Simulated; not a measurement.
# BeAsH₃ (singlet): PBE, BLYP, r2SCAN, B97M-V, PBE0, B3LYP, wB97M-V, B2PLYP over vertical spin and charge gaps, def2-QZVPP

Aim: run BeAsH₃ (singlet) with these functionals over vertical spin and charge gaps, and hold them against the top wave-function level at the same points.

Computed with an electronic-structure code, Gaussian basis. Level: def2-QZVPP, all electrons in the functionals, frozen cores in the correlation of double hybrids and RPA.

Plan: PBE, BLYP, r2SCAN, B97M-V, PBE0, B3LYP, wB97M-V, B2PLYP, at charge 0, singlet; charge 0, triplet; charge 1, doublet (not every functional at every point).

6 further runs of the same task are left out: 1 that didn't finish, 5 set aside as unsound or not needed.

## 1. What is computed

The geometry is a PBE0/def2-TZVP stationary point (not a proven minimum). No spin-orbit coupling is included. The filled d shell of As may be among the frozen orbitals whatever the setting's name suggests.

5 atoms, charge 0, spin multiplicity 1.

Atoms are counted from 1 here; the program's logs count them from 0.

Bond lengths: As1–Be2 2.152 Å, As1–H3 1.526 Å, As1–H4 1.526 Å, Be2–H5 1.339 Å. Angles: Be2–As1–H3 88.8°, Be2–As1–H4 88.8°, H3–As1–H4 92.0°, As1–Be2–H5 178.1°.

No dispersion term is added; B97M-V, wB97M-V hold VV10 nonlocal correlation. B3LYP takes the VWN-RPA correlation.

The geometry shown and the zero of energy belong to the point charge 0, singlet. The yardstick, RCCSD(T), and other wave-function levels (R restricted, U unrestricted, valence and pair active spaces) come from earlier runs.

## 2. PBE, charge 0, singlet

in.yaml reads:

```yaml
crystal:
  periodic: [false, false, false]
  atoms:
    - {symbol: As, position_ang: [-0.031714, 0.000000, 0.263343]}
    - {symbol: Be, position_ang: [0.030740, -0.000001, -1.887264]}
    - {symbol: H, position_ang: [1.029017, -1.097596, 0.263022]}
    - {symbol: H, position_ang: [1.029015, 1.097598, 0.263021]}
    - {symbol: H, position_ang: [0.024429, -0.000001, -3.226281]}
basis:
  gaussian: {orbitals: "def2-QZVPP.json"}
hamiltonian: {xc: {name: PBE}}
output: {orbitals: {seedname: orbitals}}
```

The run is started by

```
$ dft run in.yaml --threads 1 --pin off --events-out ev --progress --plain --max-ram 2393MiB
```

The log of the run:

```text
Functional definition: PBE
  name "PBE"
  cite "Perdew, Burke & Ernzerhof, Phys. Rev. Lett. 77, 3865 (1996) doi:10.1103/PhysRevLett.77.3865"
  parent pbe
  parameter kappa = 0.804
  parameter beta = 0.06672455060314922
  exchange = pbe_x(kappa = kappa, mu = beta*pi^2/3)
  correlation = pbe_c(beta = beta)
849 factors; their error is unknown
mean field evaluation 1: about -61280.9585 eV, gradient 2.2e1 eV
mean field evaluation 2: about -61281.5439 eV, gradient 1.7e1 eV
mean field evaluation 4: about -61282.2984 eV, gradient 8.2e-1 eV
mean field evaluation 8: about -61282.2963 eV, gradient 1.5e-1 eV
mean field evaluation 16: about -61282.2963 eV, gradient 6.3e-6 eV
mean field -61282.29629956 eV, -2252.0828503765 hartree, gradient 6.3e-6 eV, S^2 0.000000; 0 other end points of the search recorded, 0 dependent functions left out
reference -61282.29634575 eV, -2252.0828520740 hartree; 20, 20 occupied and 195, 195 virtual orbitals, 849 factors
Total energy: -61282.29634575 eV, -2252.0828520740 hartree
```

Wall time 3.4 s (1 thread of Arm Neoverse V1, shared host).

## 3. PBE, charge 1, doublet

in.yaml: that of step 2 with these lines changed.

```diff
@@ -10,2 +10,4 @@
   gaussian: {orbitals: "def2-QZVPP.json"}
+total_charge: 1
+magnetization: {spin_polarized: true, initial_magnetization: 1}
 hamiltonian: {xc: {name: PBE}}
```

Launched as before.

The log of the run:

```text
Functional definition: PBE
  name "PBE"
  cite "Perdew, Burke & Ernzerhof, Phys. Rev. Lett. 77, 3865 (1996) doi:10.1103/PhysRevLett.77.3865"
  parent pbe
  parameter kappa = 0.804
  parameter beta = 0.06672455060314922
  exchange = pbe_x(kappa = kappa, mu = beta*pi^2/3)
  correlation = pbe_c(beta = beta)
849 factors; their error is unknown
mean field evaluation 1: about -61270.9744 eV, gradient 1.8e1 eV
mean field evaluation 2: about -61270.3252 eV, gradient 1.9e1 eV
mean field evaluation 4: about -61272.7394 eV, gradient 2.9e0 eV
mean field evaluation 8: about -61272.7553 eV, gradient 1.6e-1 eV
mean field evaluation 16: about -61272.7505 eV, gradient 8.5e-5 eV
mean field evaluation 32: about -61272.5478 eV, gradient 3.7e0 eV
mean field -61272.75053030 eV, -2251.7320498265 hartree, gradient 8.5e-5 eV, S^2 0.754438; 1 other end points of the search recorded, 0 dependent functions left out
reference -61272.75057637 eV, -2251.7320515195 hartree; 20, 19 occupied and 195, 196 virtual orbitals, 849 factors
Total energy: -61272.75057637 eV, -2251.7320515195 hartree
```

Run time: 9.5 s. Hardware: 1 thread of Arm Neoverse V1, shared host; peak memory 0.27 GiB.

From the report: ⟨S²⟩ of the determinant 0.754 (pure doublet: 0.75).

From charge 0, singlet: +9.546 eV.

## 4. BLYP, charge 0, singlet

in.yaml: that of step 3 with these lines changed.

```diff
@@ -10,5 +10,2 @@
   gaussian: {orbitals: "def2-QZVPP.json"}
-total_charge: 1
-magnetization: {spin_polarized: true, initial_magnetization: 1}
-hamiltonian: {xc: {name: PBE}}
-output: {orbitals: {seedname: orbitals}}
+hamiltonian: {xc: {name: BLYP}}
```

The command is unchanged.

The log of the run:

```text
Functional definition: BLYP
  name "BLYP"
  cite "Becke, Phys. Rev. A 38, 3098 (1988) doi:10.1103/PhysRevA.38.3098"
  cite "Lee, Yang & Parr, Phys. Rev. B 37, 785 (1988) doi:10.1103/PhysRevB.37.785"
  parameter beta = 0.0042
  parameter a = 0.04918
  parameter b = 0.132
  parameter c = 0.2533
  parameter d = 0.349
  exchange = b88_x(beta = beta)
  correlation = lyp_c(a = a, b = b, c = c, d = d)
849 factors; their error is unknown
mean field evaluation 1: about -61292.0085 eV, gradient 2.3e1 eV
mean field evaluation 2: about -61292.6139 eV, gradient 1.9e1 eV
mean field evaluation 4: about -61293.6034 eV, gradient 9.1e-1 eV
mean field evaluation 8: about -61293.6011 eV, gradient 1.1e-2 eV
mean field evaluation 16: about -61293.6011 eV, gradient 1.2e-5 eV
mean field -61293.60106115 eV, -2252.4982927022 hartree, gradient 1.2e-5 eV, S^2 0.000000; 0 other end points of the search recorded, 0 dependent functions left out
reference -61293.60139187 eV, -2252.4983048559 hartree; 20, 20 occupied and 195, 195 virtual orbitals, 849 factors
Total energy: -61293.60139187 eV, -2252.4983048559 hartree
```

It took 4 s on 1 thread of Arm Neoverse V1, shared host.

## 5. BLYP, charge 1, doublet

in.yaml: that of step 4 with these lines changed.

```diff
@@ -10,2 +10,4 @@
   gaussian: {orbitals: "def2-QZVPP.json"}
+total_charge: 1
+magnetization: {spin_polarized: true, initial_magnetization: 1}
 hamiltonian: {xc: {name: BLYP}}
```

The command is unchanged.

The log of the run:

```text
Functional definition: BLYP
  name "BLYP"
  cite "Becke, Phys. Rev. A 38, 3098 (1988) doi:10.1103/PhysRevA.38.3098"
  cite "Lee, Yang & Parr, Phys. Rev. B 37, 785 (1988) doi:10.1103/PhysRevB.37.785"
  parameter beta = 0.0042
  parameter a = 0.04918
  parameter b = 0.132
  parameter c = 0.2533
  parameter d = 0.349
  exchange = b88_x(beta = beta)
  correlation = lyp_c(a = a, b = b, c = c, d = d)
849 factors; their error is unknown
mean field evaluation 1: about -61282.0714 eV, gradient 1.9e1 eV
mean field evaluation 2: about -61280.5426 eV, gradient 2.1e1 eV
mean field evaluation 4: about -61284.1221 eV, gradient 3.2e0 eV
mean field evaluation 8: about -61284.1642 eV, gradient 1.4e-1 eV
mean field evaluation 16: about -61284.1593 eV, gradient 1.9e-4 eV
mean field evaluation 32: about -61283.6933 eV, gradient 2.3e0 eV
mean field -61284.15930146 eV, -2252.1513144334 hartree, gradient 1.4e-5 eV, S^2 0.753768; 1 other end points of the search recorded, 0 dependent functions left out
reference -61284.15962699 eV, -2252.1513263964 hartree; 20, 19 occupied and 195, 196 virtual orbitals, 849 factors
Total energy: -61284.15962699 eV, -2252.1513263964 hartree
```

It took 11 s on 1 thread of Arm Neoverse V1, shared host; peak memory 0.27 GiB.

From the report: ⟨S²⟩ of the determinant 0.754 (pure doublet: 0.75).

From charge 0, singlet: +9.442 eV.

## 6. r2SCAN, charge 0, singlet

in.yaml: that of step 5 with these lines changed.

```diff
@@ -10,4 +10,2 @@
   gaussian: {orbitals: "def2-QZVPP.json"}
-total_charge: 1
-magnetization: {spin_polarized: true, initial_magnetization: 1}
-hamiltonian: {xc: {name: BLYP}}
+hamiltonian: {xc: {name: r2SCAN}}
```

The command is unchanged.

The log of the run:

```text
Functional definition: r2SCAN
  name "r2SCAN"
  cite "Furness, Kaplan, Ning, Perdew & Sun, J. Phys. Chem. Lett. 11, 8208 (2020) doi:10.1021/acs.jpclett.0c02405"
  cite "Furness, Kaplan, Ning, Perdew & Sun, J. Phys. Chem. Lett. 11, 9248 (2020) doi:10.1021/acs.jpclett.0c03077"
  parent r2scan
  parameter k0 = 0.174
  parameter k1 = 0.065
  parameter a1 = 4.9479
  exchange = r2scan_x(k0 = k0, k1 = k1, a1 = a1)
  correlation = r2scan_c
849 factors; their error is unknown
mean field evaluation 1: about -61290.9439 eV, gradient 1.8e1 eV
mean field evaluation 2: about -61291.4664 eV, gradient 1.2e1 eV
mean field evaluation 4: about -61291.8901 eV, gradient 6.7e-1 eV
mean field evaluation 8: about -61291.8838 eV, gradient 1.5e-1 eV
mean field evaluation 16: about -61291.8838 eV, gradient 6.7e-5 eV
mean field -61291.88384462 eV, -2252.4351861586 hartree, gradient 6.7e-5 eV, S^2 0.000000; 0 other end points of the search recorded, 0 dependent functions left out
reference -61291.88385982 eV, -2252.4351867175 hartree; 20, 20 occupied and 195, 195 virtual orbitals, 849 factors
Total energy: -61291.88385982 eV, -2252.4351867175 hartree
```

It took 7 s on 1 thread of Arm Neoverse V1, shared host.

## 7. r2SCAN, charge 1, doublet

in.yaml: that of step 6 with these lines changed.

```diff
@@ -10,2 +10,4 @@
   gaussian: {orbitals: "def2-QZVPP.json"}
+total_charge: 1
+magnetization: {spin_polarized: true, initial_magnetization: 1}
 hamiltonian: {xc: {name: r2SCAN}}
```

Launched as before.

The log of the run:

```text
Functional definition: r2SCAN
  name "r2SCAN"
  cite "Furness, Kaplan, Ning, Perdew & Sun, J. Phys. Chem. Lett. 11, 8208 (2020) doi:10.1021/acs.jpclett.0c02405"
  cite "Furness, Kaplan, Ning, Perdew & Sun, J. Phys. Chem. Lett. 11, 9248 (2020) doi:10.1021/acs.jpclett.0c03077"
  parent r2scan
  parameter k0 = 0.174
  parameter k1 = 0.065
  parameter a1 = 4.9479
  exchange = r2scan_x(k0 = k0, k1 = k1, a1 = a1)
  correlation = r2scan_c
849 factors; their error is unknown
mean field evaluation 1: about -61281.0112 eV, gradient 1.6e1 eV
mean field evaluation 2: about -61281.7889 eV, gradient 1.4e1 eV
mean field evaluation 4: about -61282.3136 eV, gradient 4.7e-1 eV
mean field evaluation 8: about -61282.3133 eV, gradient 6.9e-2 eV
mean field evaluation 16: about -61282.3081 eV, gradient 1.3e-3 eV
mean field evaluation 32: about -61281.8238 eV, gradient 1.9e0 eV
mean field -61282.30810089 eV, -2252.0832840675 hartree, gradient 1.3e-5 eV, S^2 0.760007; 1 other end points of the search recorded, 0 dependent functions left out
reference -61282.30811852 eV, -2252.0832847153 hartree; 20, 19 occupied and 195, 196 virtual orbitals, 849 factors
Total energy: -61282.30811852 eV, -2252.0832847153 hartree
```

It took 21 s on 1 thread of Arm Neoverse V1, shared host; peak memory 0.28 GiB.

From the report: ⟨S²⟩ of the determinant 0.760 (pure doublet: 0.75).

From charge 0, singlet: +9.576 eV.

## 8. B97M-V, charge 0, singlet

in.yaml: that of step 7 with these lines changed.

```diff
@@ -10,4 +10,2 @@
   gaussian: {orbitals: "def2-QZVPP.json"}
-total_charge: 1
-magnetization: {spin_polarized: true, initial_magnetization: 1}
-hamiltonian: {xc: {name: r2SCAN}}
+hamiltonian: {xc: {name: B97M-V}}
```

The command is unchanged.

The log of the run:

```text
Functional definition: B97M-V
  name "B97M-V"
  cite "Mardirossian & Head-Gordon, J. Chem. Phys. 142, 074111 (2015) doi:10.1063/1.4907719"
  cite "Becke, J. Chem. Phys. 107, 8554 (1997) doi:10.1063/1.475007"
  cite "Vydrov & Van Voorhis, J. Chem. Phys. 133, 244103 (2010) doi:10.1063/1.3521275"
  # Of w^i u^j: cxij and so on, Table III.
  parameter cx00 = 1.000
  parameter cx01 = 1.308
  parameter cx02 = 1.901
  parameter cx10 = 0.416
  parameter cx11 = 3.070
  parameter css00 = 1.000
  parameter css02 = -1.855
  parameter css10 = -5.668
  parameter css32 = -20.497
  parameter css42 = -20.364
  parameter cos00 = 1.000
  parameter cos01 = 1.573
  parameter cos03 = -6.298
  parameter cos10 = 2.535
  parameter cos32 = -6.427
  parameter b = 6.0
  parameter c = 0.01
  gx(w, u) = cx00 + cx01*u + cx02*u^2 + (cx10 + cx11*u)*w
  gss(w, u) = css00 + css02*u^2 + css10*w + (css32*w^3 + css42*w^4)*u^2
  gos(w, u) = cos00 + cos01*u + cos03*u^3 + cos10*w + cos32*w^3*u^2
  exchange = spin_sum(e_x_unif_s*gx(b97_w, b97_u_x))
  correlation = spin_sum(e_c_pw_mod_same_spin*gss(b97_w, b97_u_same))
      + integral(e_c_pw_mod_opposite_spin*gos(b97_w_opposite, b97_u_opposite)) + vv10(b, c)
849 factors; their error is unknown
mean field evaluation 1: about -61280.9966 eV, gradient 1.8e1 eV
mean field evaluation 2: about -61281.5117 eV, gradient 1.3e1 eV
mean field evaluation 4: about -61281.9486 eV, gradient 8.4e-1 eV
mean field evaluation 8: about -61281.9462 eV, gradient 1.4e-1 eV
mean field evaluation 16: about -61281.9462 eV, gradient 2.8e-5 eV
mean field -61281.94623790 eV, -2252.0699858478 hartree, gradient 2.8e-5 eV, S^2 0.000000; 0 other end points of the search recorded, 0 dependent functions left out
reference -61281.94630537 eV, -2252.0699883273 hartree; 20, 20 occupied and 195, 195 virtual orbitals, 849 factors
Total energy: -61281.94630537 eV, -2252.0699883273 hartree
```

It took 14 s on 1 thread of Arm Neoverse V1, shared host; peak memory 0.25 GiB.

## 9. B97M-V, charge 1, doublet

in.yaml: that of step 8 with these lines changed.

```diff
@@ -10,2 +10,4 @@
   gaussian: {orbitals: "def2-QZVPP.json"}
+total_charge: 1
+magnetization: {spin_polarized: true, initial_magnetization: 1}
 hamiltonian: {xc: {name: B97M-V}}
```

The command is unchanged.

The log of the run:

```text
Functional definition: B97M-V
  name "B97M-V"
  cite "Mardirossian & Head-Gordon, J. Chem. Phys. 142, 074111 (2015) doi:10.1063/1.4907719"
  cite "Becke, J. Chem. Phys. 107, 8554 (1997) doi:10.1063/1.475007"
  cite "Vydrov & Van Voorhis, J. Chem. Phys. 133, 244103 (2010) doi:10.1063/1.3521275"
  # Of w^i u^j: cxij and so on, Table III.
  parameter cx00 = 1.000
  parameter cx01 = 1.308
  parameter cx02 = 1.901
  parameter cx10 = 0.416
  parameter cx11 = 3.070
  parameter css00 = 1.000
  parameter css02 = -1.855
  parameter css10 = -5.668
  parameter css32 = -20.497
  parameter css42 = -20.364
  parameter cos00 = 1.000
  parameter cos01 = 1.573
  parameter cos03 = -6.298
  parameter cos10 = 2.535
  parameter cos32 = -6.427
  parameter b = 6.0
  parameter c = 0.01
  gx(w, u) = cx00 + cx01*u + cx02*u^2 + (cx10 + cx11*u)*w
  gss(w, u) = css00 + css02*u^2 + css10*w + (css32*w^3 + css42*w^4)*u^2
  gos(w, u) = cos00 + cos01*u + cos03*u^3 + cos10*w + cos32*w^3*u^2
  exchange = spin_sum(e_x_unif_s*gx(b97_w, b97_u_x))
  correlation = spin_sum(e_c_pw_mod_same_spin*gss(b97_w, b97_u_same))
      + integral(e_c_pw_mod_opposite_spin*gos(b97_w_opposite, b97_u_opposite)) + vv10(b, c)
849 factors; their error is unknown
mean field evaluation 1: about -61270.9363 eV, gradient 1.7e1 eV
mean field evaluation 2: about -61270.7103 eV, gradient 1.7e1 eV
mean field evaluation 4: about -61272.2702 eV, gradient 3.1e0 eV
mean field evaluation 8: about -61272.3103 eV, gradient 2.0e-1 eV
mean field evaluation 16: about -61272.3057 eV, gradient 3.0e-4 eV
mean field -61272.30574507 eV, -2251.7157042709 hartree, gradient 5.4e-5 eV, S^2 0.755657; 1 other end points of the search recorded, 0 dependent functions left out
reference -61272.30581188 eV, -2251.7157067261 hartree; 20, 19 occupied and 195, 196 virtual orbitals, 849 factors
Total energy: -61272.30581188 eV, -2251.7157067261 hartree
```

Wall time 32 s (1 thread of Arm Neoverse V1, shared host); peak memory 0.35 GiB.

From the report: ⟨S²⟩ of the determinant 0.756 (pure doublet: 0.75).

From charge 0, singlet: +9.640 eV.

## 10. PBE0, charge 0, singlet

in.yaml: that of step 9 with these lines changed.

```diff
@@ -10,4 +10,3 @@
   gaussian: {orbitals: "def2-QZVPP.json"}
-total_charge: 1
-magnetization: {spin_polarized: true, initial_magnetization: 1}
-hamiltonian: {xc: {name: B97M-V}}
+hamiltonian: {xc: {name: PBE0}}
+output: {orbitals: {seedname: orbitals}}
```

The command is unchanged.

The log of the run:

```text
Functional definition: PBE0
  name "PBE0"
  cite "Adamo & Barone, J. Chem. Phys. 110, 6158 (1999) doi:10.1063/1.478522"
  cite "Perdew, Burke & Ernzerhof, Phys. Rev. Lett. 77, 3865 (1996) doi:10.1103/PhysRevLett.77.3865"
  parent pbe
  parameter a = 0.25
  parameter kappa = 0.804
  parameter beta = 0.06672455060314922
  exchange = (1 - a)*pbe_x(kappa = kappa, mu = beta*pi^2/3) + a*exact_x
  correlation = pbe_c(beta = beta)
918 factors; their error is unknown
mean field evaluation 1: about -61283.6159 eV, gradient 1.4e1 eV
mean field evaluation 2: about -61283.9888 eV, gradient 7.6e0 eV
mean field evaluation 4: about -61284.1318 eV, gradient 5.6e-1 eV
mean field evaluation 8: about -61284.2711 eV, gradient 2.0e-1 eV
mean field evaluation 16: about -61284.2711 eV, gradient 1.4e-5 eV
mean field -61284.27113081 eV, -2252.1554240865 hartree, gradient 1.4e-5 eV, S^2 0.000000; 0 other end points of the search recorded, 0 dependent functions left out
reference -61284.27116541 eV, -2252.1554253577 hartree; 20, 20 occupied and 195, 195 virtual orbitals, 918 factors
Total energy: -61284.27116541 eV, -2252.1554253577 hartree
```

It took 5.5 s on 1 thread of Arm Neoverse V1, shared host; peak memory 0.38 GiB.

## 11. PBE0, charge 1, doublet

in.yaml: that of step 10 with these lines changed.

```diff
@@ -10,2 +10,4 @@
   gaussian: {orbitals: "def2-QZVPP.json"}
+total_charge: 1
+magnetization: {spin_polarized: true, initial_magnetization: 1}
 hamiltonian: {xc: {name: PBE0}}
```

Same command.

The log of the run:

```text
Functional definition: PBE0
  name "PBE0"
  cite "Adamo & Barone, J. Chem. Phys. 110, 6158 (1999) doi:10.1063/1.478522"
  cite "Perdew, Burke & Ernzerhof, Phys. Rev. Lett. 77, 3865 (1996) doi:10.1103/PhysRevLett.77.3865"
  parent pbe
  parameter a = 0.25
  parameter kappa = 0.804
  parameter beta = 0.06672455060314922
  exchange = (1 - a)*pbe_x(kappa = kappa, mu = beta*pi^2/3) + a*exact_x
  correlation = pbe_c(beta = beta)
918 factors; their error is unknown
mean field evaluation 1: about -61273.5845 eV, gradient 1.3e1 eV
mean field evaluation 2: about -61274.1625 eV, gradient 1.0e1 eV
mean field evaluation 4: about -61274.4997 eV, gradient 7.1e-1 eV
mean field evaluation 8: about -61274.6424 eV, gradient 1.8e-1 eV
mean field evaluation 16: about -61274.6426 eV, gradient 5.1e-5 eV
mean field -61274.64258977 eV, -2251.8015817295 hartree, gradient 5.1e-5 eV, S^2 0.757840; 0 other end points of the search recorded, 0 dependent functions left out
reference -61274.64262451 eV, -2251.8015830064 hartree; 20, 19 occupied and 195, 196 virtual orbitals, 918 factors
Total energy: -61274.64262451 eV, -2251.8015830064 hartree
```

Wall time 9.5 s (1 thread of Arm Neoverse V1, shared host); peak memory 0.45 GiB.

From the report: ⟨S²⟩ of the determinant 0.758 (pure doublet: 0.75).

From charge 0, singlet: +9.629 eV.

## 12. B3LYP, charge 0, singlet

in.yaml: that of step 11 with these lines changed.

```diff
@@ -10,5 +10,2 @@
   gaussian: {orbitals: "def2-QZVPP.json"}
-total_charge: 1
-magnetization: {spin_polarized: true, initial_magnetization: 1}
-hamiltonian: {xc: {name: PBE0}}
-output: {orbitals: {seedname: orbitals}}
+hamiltonian: {xc: {name: B3LYP}}
```

Launched as before.

The log of the run:

```text
Functional definition: B3LYP
  name "B3LYP"
  cite "Stephens, Devlin, Chabalowski & Frisch, J. Phys. Chem. 98, 11623 (1994) doi:10.1021/j100096a001"
  cite "Becke, Phys. Rev. A 38, 3098 (1988) doi:10.1103/PhysRevA.38.3098"
  cite "Lee, Yang & Parr, Phys. Rev. B 37, 785 (1988) doi:10.1103/PhysRevB.37.785"
  cite "Vosko, Wilk & Nusair, Can. J. Phys. 58, 1200 (1980) doi:10.1139/p80-159"
  parameter a0 = 0.2
  parameter ax = 0.72
  parameter ac = 0.81
  exchange = (1 - a0 - ax)*slater_x + ax*b88_x + a0*exact_x
  correlation = (1 - ac)*vwn_rpa_c + ac*lyp_c
891 factors; their error is unknown
mean field evaluation 1: about -61293.2571 eV, gradient 1.6e1 eV
mean field evaluation 2: about -61293.7539 eV, gradient 9.8e0 eV
mean field evaluation 4: about -61294.0107 eV, gradient 6.6e-1 eV
mean field evaluation 8: about -61294.1204 eV, gradient 1.9e-1 eV
mean field evaluation 16: about -61294.1205 eV, gradient 9.7e-6 eV
mean field -61294.12046576 eV, -2252.5173804697 hartree, gradient 9.7e-6 eV, S^2 0.000000; 0 other end points of the search recorded, 0 dependent functions left out
reference -61294.12071404 eV, -2252.5173895939 hartree; 20, 20 occupied and 195, 195 virtual orbitals, 891 factors
Total energy: -61294.12071404 eV, -2252.5173895939 hartree
```

Run time: 6 s. Hardware: 1 thread of Arm Neoverse V1, shared host; peak memory 0.38 GiB.

## 13. B3LYP, charge 1, doublet

in.yaml: that of step 12 with these lines changed.

```diff
@@ -10,2 +10,4 @@
   gaussian: {orbitals: "def2-QZVPP.json"}
+total_charge: 1
+magnetization: {spin_polarized: true, initial_magnetization: 1}
 hamiltonian: {xc: {name: B3LYP}}
```

The command is unchanged.

The log of the run:

```text
Functional definition: B3LYP
  name "B3LYP"
  cite "Stephens, Devlin, Chabalowski & Frisch, J. Phys. Chem. 98, 11623 (1994) doi:10.1021/j100096a001"
  cite "Becke, Phys. Rev. A 38, 3098 (1988) doi:10.1103/PhysRevA.38.3098"
  cite "Lee, Yang & Parr, Phys. Rev. B 37, 785 (1988) doi:10.1103/PhysRevB.37.785"
  cite "Vosko, Wilk & Nusair, Can. J. Phys. 58, 1200 (1980) doi:10.1139/p80-159"
  parameter a0 = 0.2
  parameter ax = 0.72
  parameter ac = 0.81
  exchange = (1 - a0 - ax)*slater_x + ax*b88_x + a0*exact_x
  correlation = (1 - ac)*vwn_rpa_c + ac*lyp_c
891 factors; their error is unknown
mean field evaluation 1: about -61283.2378 eV, gradient 1.4e1 eV
mean field evaluation 2: about -61283.9566 eV, gradient 1.1e1 eV
mean field evaluation 4: about -61284.3256 eV, gradient 7.1e-1 eV
mean field evaluation 8: about -61284.4382 eV, gradient 2.5e-2 eV
mean field evaluation 16: about -61284.4382 eV, gradient 1.2e-4 eV
mean field -61284.43819960 eV, -2252.1615637509 hartree, gradient 4.7e-5 eV, S^2 0.756040; 0 other end points of the search recorded, 0 dependent functions left out
reference -61284.43844461 eV, -2252.1615727552 hartree; 20, 19 occupied and 195, 196 virtual orbitals, 891 factors
Total energy: -61284.43844461 eV, -2252.1615727552 hartree
```

It took 11 s on 1 thread of Arm Neoverse V1, shared host; peak memory 0.44 GiB.

From the report: ⟨S²⟩ of the determinant 0.756 (pure doublet: 0.75).

From charge 0, singlet: +9.682 eV.

(Part 1 of 2 ends here.)
